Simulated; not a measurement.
# ZnNi (Pm-3m): test of the smearing width, by script

How much does the smearing width move the energy of ZnNi (Pm-3m)? A script is to give a test of the smearing width; the system is ZnNi (Pm-3m).

Computed with the Python package of the program. Level of theory: DFT LDA, plane waves, PAW.

## (1) Starting point

It takes space group Pm-3m (No. 221, cubic). Conventional cell: a = 2.908 Å, b = 2.908 Å, c = 2.908 Å, α = 90.00°, β = 90.00°, γ = 90.00°. Zn (site symmetry m-3m) is surrounded by 8 Ni at 2.52 Å. Ni (site symmetry m-3m) has 8 Zn at 2.52 Å as nearest neighbours.

No structure file is read: the coordinates are typed or built in the script.

## (2) Script

File smear.py:

```python
'''Smearing width test for ZnNi.'''

import dft as az
import matplotlib.pyplot as plt

cell = (
    az.Lattice.cubic(2.9083)
    .space_group(221)
    .atom('Zn', (0.5, 0.5, 0.5))
    .atom('Ni', (0.0, 0.0, 0.0))
    .moments(Ni=1.0)
)

model = cell.calculation()
model = model.pseudopotentials('paw').scf(tolerance=1e-07)
model = model.basis(21 * az.Ha).functional(az.Functional.LDA)
model = model.spin('collinear')
model = model.kpoints(9, 9, 9)
model = model.stress()

rows = []
for value in [0.5, 0.3, 0.2, 0.1]:
    report = model.occupations('gaussian', width=value).run(threads=1).report
    rows.append((value, report['free_energy_ev'] / len(report['lattice']['sites']), report['n_iterations'], sum(report['stress_gpa'][i][i] for i in range(3)) / 3, report['magnetization_mub'], report['n_kpoints']))

print('  width (eV)   F/atom (eV)    iterations       P (GPa)  moment (muB)      k-points')
for row in rows:
    print(f'{str(row[0]):>12s}  {row[1]:12.5f}  {row[2]:12d}  {row[3]:12.3f}  {row[4]:12.3f}  {row[5]:12d}')

# the last row is the reference
for row in rows[:-1]:
    shift = 1000 * (row[1] - rows[-1][1])
    print(f'{row[0]}: {shift:+.2f} meV/atom' + ('  (within 1 meV)' if abs(shift) < 1 else ''))
plt.figure(figsize=(4.5, 3))
plt.plot([str(row[0]) for row in rows], [1000 * (row[1] - rows[-1][1]) for row in rows], 'o-')
plt.xlabel('width (eV)')
plt.ylabel('F - F(last) (meV/atom)')
plt.tight_layout()
plt.savefig('smear.png', dpi=100)
```

## (3) The run

On the command line:

```
> python smear.py
```

Standard output:

```text
DeckWarning: output.stress: scf.convergence.dr2_threshold = 1e-7 eV (the SCF's general default) is looser than the 2e-10 eV advised for a printed stress (1e-10 eV for each atom of the cell: 2). What an SCF threshold leaves in a stress goes as its square root, [...]
RunWarning: the starting moments were not kept: the SCF closed with an absolute magnetisation of 3.7e-7 μB, where they sum to 1 μB in size (1 site). That is at most 0.1 of that sum. Measured as dr2_m measures the in/out step, that magnetisation stands 4.9e-14 [...]
  width (eV)   F/atom (eV)    iterations       P (GPa)  moment (muB)      k-points
         0.5   -4510.06687            12       -15.423        -0.000            35
         0.3   -4510.04562            12       -15.639        -0.000            35
         0.2   -4510.03783            13       -15.666        -0.000            35
         0.1   -4510.03229            13       -15.669        -0.000            35
0.5: -34.58 meV/atom
0.3: -13.32 meV/atom
0.2: -5.54 meV/atom
```

(Warnings from the package without file and line, shortened, repeats left out.)

Wall time 22 s (1 thread, shared host).

Lines on the test bed's own set-up are left out of the output.

## (4) What each run gave

From the records of these 4 runs:

```tsv
run	width (eV)	energy from run 4 (meV/atom)	the same at zero width (meV/atom)	pressure (GPa)	SCF cycles	CPU time (s)
1	0.5	-34.58	-4.54	-15.42	12	5
2	0.3	-13.32	-2.31	-15.64	12	4.4
3	0.2	-5.54	-0.79	-15.67	13	4.6
4	0.1	0.00	0.00	-15.67	13	4.7
```

Energies are free energies F = E - TS of the smeared occupations. 

## (5) Outcome

| quantity | value |
| --- | --- |
| runs compared | 4 |
| last run but one, from the last | -5.54 meV/atom |
| within 5 meV/atom of the last run from | no earlier run |

Going from 0.1 to 0.5 eV changes F by -34.6 meV an atom. With this scheme F falls roughly as the square of the width; the report's estimate for zero width (energy_sigma0_ev) moves by only -4.5 meV. The pressure moves from -15.67 to -15.42 GPa. Caveats:
- The SCF didn't keep the moments it started from (some shrank, vanished or turned); what is printed is the state reached.
- For a metal this k-point mesh is coarse: on a finer one energies can move by several to tens of meV an atom and pressures by half a GPa or more, differences at one mesh by less.
- The overall sign of a collinear moment is arbitrary, and semilocal functionals can give small moments to compounds that are paramagnetic.
- The free energy holds a sizeable smearing term, which stands for no physical temperature.
- The narrowest width needs the finest mesh, so the last row is no converged reference.
- Pressure is positive in compression.
- At these settings the cell as given stands under about -15 GPa, so it isn't at this functional's equilibrium volume. The starting moments were not kept in at least one run, so it stands on a weaker or other magnetic state than the one typed.
